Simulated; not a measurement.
# Hf2N2O: random displacements, part 2 of 2

Aim: for Hf2N2O, see what random moves of the atoms cost.

DFT PBEsol, scalar-relativistic, plane waves, PAW.

## 8. Variant: basis.precision f64, eigensolver.kind davidson

The input, input.yaml:

```yaml
crystal:
  lattice:
    - [4.9233450696, -2.7236874369, 0.0833318875]
    - [4.8827946159, 2.654778086, -0.0858921541]
    - [-3.3686090731, -0.1256923005, 4.7275073048]
  atoms:
    - { symbol: Hf, position: [0.6357003651, 0.1643633531, 0.3846527438] }
    - { symbol: Hf, position: [0.8835942707, 0.407423148, 0.0717075274] }
    - { symbol: Hf, position: [0.1679642697, 0.6597076907, 0.9279829539] }
    - { symbol: Hf, position: [0.3674505797, 0.8726351736, 0.6203373959] }
    - { symbol: "N", position: [0.0412931048, 0.8942141895, 0.7123786788] }
    - { symbol: "N", position: [0.9559374834, 0.0238982346, 0.2848184031] }
    - { symbol: "N", position: [0.5837076286, 0.6791315299, 0.2398235515] }
    - { symbol: "N", position: [0.7247611094, 0.5622447473, 0.7594608724] }
    - { symbol: O, position: [0.1982166775, 0.5063272717, 0.2697981327] }
    - { symbol: O, position: [0.441372511, 0.2300526614, 0.7290377404] }
basis:
  ecutwfc: 420
  precision: f64
kpoints:
  mp_grid: { grid: [6, 6, 6] }
hamiltonian:
  xc: pbesol
scf:
  occupations: { method: gaussian, width: 0.05 }
  eigensolver: { kind: davidson }
output:
  forces: true
  eigenvalues: true
  stress: true
```

Launch:

```bash
> dft run input.yaml --threads 2 --pin off --max-ram 5120MiB --backend cpu --events-out ev --progress --plain --runs-dir out
```

The log of the run:

```text
Warning: RAYON_NUM_THREADS=2 ignored (pool sized by the plan → 2); use --threads N
Engine: dft, x86_64-unknown-linux-gnu
Pseudopotentials: kind: paw
Pseudopotential: Hf, paw, valence charge 26, recommended cutoff 420 eV (normal), Hf.paw
Pseudopotential: N, paw, valence charge 5, recommended cutoff 420 eV (normal), N.paw
Pseudopotential: O, paw, valence charge 6, recommended cutoff 420 eV (normal), O.paw
Functional definition: PBEsol
  exchange = pbesol_x
  correlation = pbesol_c
Crystal: 10 atoms, lattice volume = 124.515 Å³
Basis set: ecut = 420 eV, 2433 PW (Γ), exchange–correlation on 80×80×80 points (8 copies of the dense FFT grid, shifted against one another)
Bands: 82, of which v1, the nominal top of the filled ones, is band 68 counted from 1 (67 counted from 0)
Symmetry: 1 space group operations
Space group: P1 (ITA 1), of the structure as read, at distance tolerance 5.0e-5 Å
k-points: 112 of 216 (time reversal used)
Non-local potential: Hf, projectors of the file, l = 0: 3, l = 1: 2, l = 2: 2, l = 3: 3
Non-local potential: N, projectors of the file, l = 0: 2, l = 1: 2, l = 2: 1
Non-local potential: O, projectors of the file, l = 0: 2, l = 1: 2, l = 2: 1
PAW form: soft (Blöchl's): semilocal exchange-correlation on the pseudo side does not see the compensation charge
PAW frozen core: Hf, regenerated for the run's functional, and the local potential with it (the file was generated under x = pbe(κ = 0.804, μ = 0.2195149727645171), c = pbe(β = 0.06672455060314922))
PAW frozen core: N, regenerated for the run's functional, and the local potential with it (the file was generated under x = pbe(κ = 0.804, μ = 0.2195149727645171), c = pbe(β = 0.06672455060314922))
PAW frozen core: O, regenerated for the run's functional, and the local potential with it (the file was generated under x = pbe(κ = 0.804, μ = 0.2195149727645171), c = pbe(β = 0.06672455060314922))
PAW one-centre angular grid: Hf, 590 points (default); XC on 64 Gauss nodes
PAW one-centre angular grid: N, 110 points (default); XC on 64 Gauss nodes
PAW one-centre angular grid: O, 110 points (default); XC on 64 Gauss nodes
Initial density: superposition of atomic densities (neutral atoms: chi_scale 0, normalization atom), corrected by the library's trained network
Initial wavefunctions: pseudopotential atomic-orbital guess
Functional: x = pbesol(κ = 0.804, μ = 0.12345679012345678), c = pbesol(β = 0.046)
SCF iter   1: F=—  HF=-65039.632385 eV  |F-HF|=—  |Δ(HF+E_count)|=         —  Δρ=1.54e-2  dr2=2.78e-1  ethr=1.77e-3  ⟨swp⟩=5.8  Hψ=36671  notcnv=0
preconditioner: auto → Resta (q_TF=auto, 2.769 Å⁻¹)  ε∞=5.7  [insulator: Δε(μ)=1.720 eV  Ē_g=17.342 eV  σ=0.050 eV  W_gap=1.00  n_scr=56 (ndim 8)  ℏωp=37.6 eV  f_vac=0.017  D(μ)=0.00/eV (n_scr^D=0)  ε∞_Penn≈5.7]
iter 2 solved again at ethr=1.17e-5 eV; its pass at ethr=2.05e-4 eV (dr2=1.59e-2 eV) is discarded
SCF iter   2: F=—  HF=-65039.574076 eV  |F-HF|=—  |Δ(HF+E_count)|=   5.83e-2  Δρ=3.85e-3  dr2=1.60e-2  ethr=1.17e-5  ⟨swp⟩=3.1  Hψ=43044  notcnv=0  defer=4
SCF iter   3: F=—  HF=-65039.573689 eV  |F-HF|=—  |Δ(HF+E_count)|=   3.88e-4  Δρ=2.19e-3  dr2=6.32e-3  ethr=1.17e-5  ⟨swp⟩=2.0  Hψ=16128  notcnv=0
automatic band count: iteration 3 solves 76 bands in place of 82: the levels show a gap, and the empty bands left out lie too high to hold charge; the band table lists the bands solved (type scf.n_extra_bands for more)
SCF iter   4: F=—  HF=-65039.574415 eV  |F-HF|=—  |Δ(HF+E_count)|=   7.26e-4  Δρ=9.24e-4  dr2=1.06e-3  ethr=4.65e-6  ⟨swp⟩=3.0  Hψ=21458  notcnv=0
SCF iter   5: F=—  HF=-65039.573635 eV  |F-HF|=—  |Δ(HF+E_count)|=   7.80e-4  Δρ=3.66e-4  dr2=1.86e-4  ethr=7.82e-7  ⟨swp⟩=4.0  Hψ=25390  notcnv=0
SCF iter   6: F=—  HF=-65039.573633 eV  |F-HF|=—  |Δ(HF+E_count)|=   1.37e-6  Δρ=1.35e-4  dr2=2.88e-5  ethr=1.37e-7  ⟨swp⟩=3.7  Hψ=19486  notcnv=0
SCF iter   7: F=—  HF=-65039.573631 eV  |F-HF|=—  |Δ(HF+E_count)|=   2.01e-6  Δρ=7.93e-5  dr2=7.93e-6  ethr=2.12e-8  ⟨swp⟩=3.8  Hψ=21269  notcnv=0
SCF iter   8: F=—  HF=-65039.573630 eV  |F-HF|=—  |Δ(HF+E_count)|=   1.43e-6  Δρ=2.45e-5  dr2=6.75e-7  ethr=5.83e-9  ⟨swp⟩=3.9  Hψ=19299  notcnv=0
SCF iter   9: F=—  HF=-65039.573630 eV  |F-HF|=—  |Δ(HF+E_count)|=   1.74e-7  Δρ=1.29e-5  dr2=2.02e-7  ethr=4.96e-10  ⟨swp⟩=4.0  Hψ=25400  notcnv=0
SCF iter  10: F=-65039.573630 eV  HF=-65039.573630 eV  |F-HF|=9.42e-9  |Δ(HF+E_count)|=   1.43e-7  Δρ=4.25e-6  dr2=1.97e-8  ethr=1.49e-10  ⟨swp⟩=4.0  Hψ=24330  notcnv=0
SCF 1 converged in 10 iterations: F = -65039.573630 eV  dr2 = 1.97e-8
  Residual-converged pass: ⟨swp⟩=3.0  Hψ=17751  notcnv=0  max |occ|·‖R‖ = 6.3e-6 eV (tolerance 6.7e-6 eV)  dr2=2.00e-8  dr2_onsite=8.76e-9  max |Δocc| = 1.2e-146
SCF converged after 10 iterations
Free energy (F): -65039.573630 eV
Harris-Foulkes:  -65039.573630 eV  (|F-HF|=9.42e-9)
Internal energy: -65039.573630 eV  (E = F + TS)
E sigma→0 (E₀):  -65039.573630 eV
Fermi energy:    16.872716 eV
--- Per-component energies (eV) ---
  E_band       = 113.400376
  E_kinetic    = 2581.450532
  E_local      = -23213.006408  (includes V_loc(G=0)·N_el)
  E_nonlocal   = -4664.408550
  E_hartree    = 10726.156672
  E_xc         = -1579.679238
  E_vxc        = -1561.517169  (∫ρ·V_xc dr)
  E_paw        = -28030.200866  (= ΣΔE_a)
  E_vpaw       = 5518.561391  (= ΣTr[D̂ρ^β])
  E_aug_tail   = 0.005336  (compensation charges beyond the density's cutoff)
  E_ewald      = -20865.078445
  E_core_change = 5.187337  (= ΣΔE_core)
  E_smearing   = -0.000000  (= −TS)
  E_closure    = 0.000000  (closes the sum)
  Σ components = -65039.573630   (vs F -65039.573630, Δ=0.00e0)
--- Forces (eV/Å), atoms counted from 1 ---
  atom   1  Hf    -3.92784794     0.81974138     3.08330413
  atom   2  Hf    -5.82227095    -1.67938311    -4.94320714
  atom   3  Hf    -1.24576063     0.11834096     1.82025625
  atom   4  Hf     0.59239672     1.49871959    -2.97896507
  atom   5  N      1.65134837     2.30972697     1.14898588
  atom   6  N      4.60381032    -2.20564950    -2.93173341
  atom   7  N     -1.49368141     5.48129192     2.29348776
  atom   8  N      0.55116819    -2.01186612    -0.55517297
  atom   9  O      4.51528042    -5.04129738     2.46385763
  atom  10  O      0.57567351     0.71050414     0.59918750
  max |Σ_I F_I| component: 1.29e-4 eV/Å
--- Stress (GPa, compression-positive) ---
       10.826247      -3.935185       0.628715
       -3.935183      20.049356       4.963254
        0.628715       4.963254      11.521417
  P = ⅓ Tr σ = 14.1323 GPa (141.323 kbar)
--- Band table (eV; the first three rows and the last of 112) ---
  k-point 0: bands = ["-44.9382", "-44.7692", "-44.6958", "-44.2682", "-14.0740", "-13.9595", "-13.8937", "-13.7988", "-13.7426", "-13.6854", "-13.5586", "-13.5280", "-13.4424", "-13.4240", "-13.1900", "-13.1383", "-2.5443", "-1.4161", "2.6180", "3.5434", "4.0059", "4.1739", "5.1122", "5.1181", "5.1621", "5.1738", "5.1830", "5.2186", "5.2823", "5.3124", "5.3257", "5.3327", "5.3524", "5.3577", "5.3770", "5.3901", "5.4021", "5.4279", "5.4355", "5.4401", "5.4652", "5.5244", "5.6041", "5.8522", "5.8766", "5.9088", "5.9182", "5.9282", "5.9711", "6.0508", "10.1778", "10.4306", "10.6744", "11.8149", "11.9292", "12.1036", "12.4712", "12.9415", "13.0231", "13.2535", "13.5855", "13.6091", "14.2749", "14.5021", "14.9281", "14.9892", "15.2686", "15.6085", "17.7737", "19.0433", "19.7166", "20.0395", "20.3503", "20.5761", "20.8242", "21.0895"]
  k-point 1: bands = ["-44.9382", "-44.7689", "-44.6961", "-44.2683", "-14.0860", "-13.9499", "-13.8908", "-13.8010", "-13.7433", "-13.6772", "-13.5600", "-13.5153", "-13.4562", "-13.4261", "-13.1946", "-13.1377", "-2.4913", "-1.4540", "2.6940", "3.5568", "3.9709", "4.1055", "5.1110", "5.1188", "5.1624", "5.1739", "5.1829", "5.2179", "5.2816", "5.3124", "5.3254", "5.3325", "5.3506", "5.3559", "5.3805", "5.3893", "5.4013", "5.4205", "5.4318", "5.4502", "5.4667", "5.5207", "5.5945", "5.8513", "5.8745", "5.9073", "5.9184", "5.9309", "5.9670", "6.0460", "10.1974", "10.4792", "10.7359", "11.7894", "11.8828", "11.9896", "12.3318", "12.9150", "13.0967", "13.2918", "13.5286", "13.6616", "14.2402", "14.4689", "14.8263", "14.9505", "15.2363", "15.6745", "18.0395", "19.1102", "19.8073", "19.9180", "20.3737", "20.6543", "20.8162", "21.1029"]
  k-point 2: bands = ["-44.9380", "-44.7684", "-44.6967", "-44.2684", "-14.1023", "-13.9354", "-13.8831", "-13.8117", "-13.7414", "-13.6585", "-13.5628", "-13.5108", "-13.4654", "-13.4335", "-13.2021", "-13.1361", "-2.3717", "-1.5437", "2.8893", "3.5820", "3.8126", "4.0124", "5.1085", "5.1203", "5.1631", "5.1742", "5.1824", "5.2165", "5.2800", "5.3125", "5.3249", "5.3321", "5.3447", "5.3570", "5.3846", "5.3866", "5.4012", "5.4129", "5.4303", "5.4519", "5.4733", "5.5151", "5.5791", "5.8494", "5.8704", "5.9058", "5.9186", "5.9353", "5.9597", "6.0382", "10.2457", "10.6065", "10.8572", "11.6188", "11.8463", "11.9558", "12.1079", "12.7615", "12.9574", "13.2298", "13.4491", "13.7378", "14.2105", "14.5290", "14.7728", "14.9363", "15.3748", "15.6810", "18.4350", "19.1588", "19.8025", "19.9927", "20.4178", "20.6823", "20.9727", "21.1516"]
  k-point 111: bands = ["-44.9381", "-44.7680", "-44.6969", "-44.2686", "-14.0761", "-13.9769", "-13.8749", "-13.7988", "-13.7152", "-13.6829", "-13.5828", "-13.5072", "-13.4595", "-13.4354", "-13.1983", "-13.1393", "-2.3004", "-1.5638", "2.9569", "3.3498", "3.8775", "4.0428", "5.1090", "5.1190", "5.1626", "5.1738", "5.1801", "5.2177", "5.2780", "5.3121", "5.3277", "5.3342", "5.3489", "5.3628", "5.3689", "5.3882", "5.4060", "5.4254", "5.4327", "5.4508", "5.4690", "5.5224", "5.5939", "5.8572", "5.8732", "5.9098", "5.9164", "5.9290", "5.9577", "6.0509", "10.1517", "10.5704", "10.6717", "11.2943", "11.5282", "11.9645", "12.4487", "12.6449", "13.3355", "13.5317", "13.6283", "13.9561", "13.9994", "14.4650", "14.7511", "14.9355", "15.4472", "15.6295", "18.2164", "18.9088", "19.6753", "19.9800", "20.3418", "20.6880", "21.0086", "21.6145"]
```

It took 63 s on 2 threads of Intel Xeon 6975P-C (Granite Rapids), shared host; peak memory 0.88 GiB.

| run | ending | energy change | pressure (GPa) | gap (eV) | force (eV/Å) | cycles | time |
| --- | --- | --- | --- | --- | --- | --- | --- |
| step 7 | converged | 0 | 14.1 | 1.80 | 7.82 | 10 | 35 s |
| variant | converged | 0.0 meV/atom | 14.1 | 1.80 | 7.82 | 10 | 63 s |

Energy and cycle count are those of the reference, so the change (arithmetic precision and solver) left the result and the number of cycles as they were. Cost: 63 s against 35 s.

## 9. At rms move = 0.224 Å

The input, input.yaml:

```yaml
crystal:
  lattice:
    - [4.4543879756, -2.8409695703, 0.0620927159]
    - [4.4765943969, 2.8785241765, -0.0162315661]
    - [-3.0433390958, -0.0820025485, 5.0162712668]
  atoms:
    - { symbol: Hf, position: [0.6714314029, 0.1532563982, 0.4220136492] }
    - { symbol: Hf, position: [0.8182166714, 0.3973841273, 0.1005550203] }
    - { symbol: Hf, position: [0.1405856884, 0.6166150848, 0.9128567687] }
    - { symbol: Hf, position: [0.3162327673, 0.8537347884, 0.5408570721] }
    - { symbol: "N", position: [0.0245319542, 0.8884701797, 0.689520756] }
    - { symbol: "N", position: [0.9587866277, 0.0346298783, 0.238614985] }
    - { symbol: "N", position: [0.5833120468, 0.7493267385, 0.2707318462] }
    - { symbol: "N", position: [0.7494761327, 0.5770012394, 0.7586062419] }
    - { symbol: O, position: [0.2403021652, 0.4640268137, 0.2905367829] }
    - { symbol: O, position: [0.4971225434, 0.2655527517, 0.7757048777] }
basis:
  ecutwfc: 420
kpoints:
  mp_grid: { grid: [6, 6, 6] }
hamiltonian:
  xc: pbesol
scf:
  occupations: { method: gaussian, width: 0.05 }
output:
  forces: true
  stress: true
  eigenvalues: true
```

Launch:

```bash
> dft run input.yaml --threads 2 --pin off --max-ram 5120MiB --backend cpu --events-out ev --progress --plain --runs-dir out
```

The log of the run, cut to the lines that bear on the results:

```text
[...]
SCF converged after 9 iterations
Free energy (F): -65041.437313 eV
[...]
E sigma→0 (E₀):  -65041.437313 eV
Fermi energy:    16.436917 eV
[...]
--- Forces (eV/Å), atoms counted from 1 ---
  atom   1  Hf    -2.03791123     0.78738355     2.31104189
  atom   2  Hf     1.51665904    -3.28891133    -2.03512164
  atom   3  Hf     2.78588670     1.99667224    -0.23305875
  atom   4  Hf     1.89453621    -1.60799209     1.52276440
  atom   5  N      0.66418320     0.36859605     1.61181274
  atom   6  N      0.93672029    -0.72050861    -0.00362910
  atom   7  N     -1.35711092     3.14806469     0.36783851
  atom   8  N     -1.61725768    -0.33059006    -0.97103423
[...]
--- Stress (GPa, compression-positive) ---
       10.163166      -9.118222      -0.614167
       -9.118222      -3.613321       7.131111
       -0.614167       7.131111      -3.918708
  P = ⅓ Tr σ = 0.8770 GPa (8.770 kbar)
--- Band table (eV; the first three rows and the last of 112) ---
[...]
```

Wall time 30 s (2 threads of Intel Xeon 6975P-C (Granite Rapids), shared host); peak memory 1 GiB.

## 10. A run with other settings

input.yaml, as its differences from that of step 9:

```diff
@@ -24,5 +24,9 @@
   occupations: { method: gaussian, width: 0.05 }
+  max_iter: 100
 output:
   forces: true
+  eigenvalues: true
   stress: true
-  eigenvalues: true
+magnetization:
+  spin_polarized: true
+  initial_magnetization: 1
```

Launch:

```bash
> dft run input.yaml --threads 2 --pin off --max-ram 5120MiB --backend cpu --events-out ev --progress --plain --runs-dir out
```

The log of the run, cut to the lines that bear on the results:

```text
Warning: RAYON_NUM_THREADS=2 ignored (pool sized by the plan → 2); use --threads N
[...]
[... 5 set-up lines as earlier in the session ...]
[...]
Crystal: 10 atoms, lattice volume = 128.490 Å³
Basis set: ecut = 420 eV, 2491 PW (Γ), exchange–correlation on 72×72×80 points (8 copies of the dense FFT grid, shifted against one another)
Bands: 83, of which v1, the nominal top of the filled ones, is band 68 counted from 1 (67 counted from 0)
[... 2 set-up lines as earlier in the session ...]
Magnetic group: BNS 1.1 (UNI 1), of the structure as read, at distance tolerance 5.0e-5 Å
k-points: 112 of 216 (time reversal used)
[...]
Starting moments: Σ|m| = 1 μB on 10 of 10 sites
[...]
WARN: the starting moments were not kept: the SCF closed with an absolute magnetisation of 1.9e-6 μB, where they sum to 1 μB in size (10 sites). That is at most 0.1 of that sum. Measured as dr2_m measures the in/out step, that magnetisation stands 4.3e-13 eV from none, at or under the [...]
SCF converged after 13 iterations
Magnetization: 0.0000 μB (68.0000 up, 68.0000 down)
Absolute magnetization: 0.0000 μB (∫|ρ↑−ρ↓|, with the PAW one-centre terms)
Spin contamination: 0.0000 ħ² per cell (⟨S²⟩ above its minimum at these occupations)
[...]
Free energy (F): -65041.437313 eV
[...]
E sigma→0 (E₀):  -65041.437313 eV
Fermi energy:    16.436968 eV
[...]
--- Forces (eV/Å), atoms counted from 1 ---
  atom   1  Hf    -2.03796969     0.78755570     2.31101698
  atom   2  Hf     1.51671688    -3.28900692    -2.03510997
  atom   3  Hf     2.78592916     1.99653172    -0.23312013
  atom   4  Hf     1.89450646    -1.60800845     1.52274082
  atom   5  N      0.66407936     0.36858830     1.61183812
  atom   6  N      0.93670372    -0.72050244    -0.00364484
  atom   7  N     -1.35712349     3.14808626     0.36785942
  atom   8  N     -1.61719655    -0.33061992    -0.97101302
[...]
--- Stress (GPa, compression-positive) ---
       10.163283      -9.118346      -0.614260
       -9.118346      -3.612830       7.131158
       -0.614260       7.131158      -3.918428
  P = ⅓ Tr σ = 0.8773 GPa (8.773 kbar)
--- Band table (eV; the first three rows and the last of 224) ---
[...]
```

Run time: 95 s. Hardware: 2 threads of Intel Xeon 6975P-C (Granite Rapids), shared host; peak memory 1.7 GiB.

## 11. A look at that input

This run ends as converged, with warnings (seeded moment not kept). Its log warns: «the starting moments were not kept: the SCF closed with an absolute magnetisation of 1.9e-6 μB, where they sum to 1 μB in size (10 sites) ...»

In the input, magnetization.spin_polarized is true; magnetization.initial_magnetization is 1. A typed moment is only a start; here the run ends at the energy of the run without it (within 1 meV an atom), so the result stands.

No remedy is needed.

| run | ending | energy change | pressure (GPa) | gap (eV) | force (eV/Å) | cycles | time |
| --- | --- | --- | --- | --- | --- | --- | --- |
| step 9 | converged | 0 | 0.9 | 1.62 | 4.15 | 9 | 30 s |
| altered | converged | 0.0 meV/atom | 0.9 | 1.62 | 4.15 | 13 | 95 s |

With the changed spin polarisation the energy stays within 0.5 meV/atom: no moment survives, so both runs end on the same non-magnetic state.

## 12. Results of the scan

All points in order; energies are free energies above the reference cell:

```
rms move (Å)  ΔE (meV/atom)  largest force (eV/Å)  shortest distance (Å)  pressure (GPa)  gap on the mesh (eV)
       0.000            0.0                  0.00                   2.02             0.0                  2.38
       0.224          325.5                  4.15                   1.86             0.9                  1.62
       0.244          314.8                  5.26                   1.91             6.6                  1.49
       0.259          512.7                  7.43                   1.78            15.5                  1.43
       0.265          511.9                  7.82                   1.78            14.1                  1.80
```

## 13. Results

The summary covers parts 1 to 2.

| quantity | value |
| --- | --- |
| costliest cell | 512.7 meV/atom at an rms move of 0.259 Å |
| step 6, run with basis.precision f64, chi_scale 0.0, eigensolver.kind davidson, ecutwfc left out (against step 5) | 0.0 meV/atom |
| step 8, run with basis.precision f64, eigensolver.kind davidson (against step 7) | 0.0 meV/atom |
| step 10, run with spin_polarized true, initial_magnetization 1 (against step 9) | converged, 13 SCF cycles |

In words: The cost runs from 314.8 to 512.7 meV/atom. Energy over the square of the rms move lies between 5.3 and 7.7 eV/Å² per atom; a harmonic solid under isotropic random moves would keep it roughly constant, while strain and close contacts change it. The gap on the mesh stays between 1.43 and 2.38 eV. These runs have no spin-orbit coupling; with Hf it would split and shift bands.
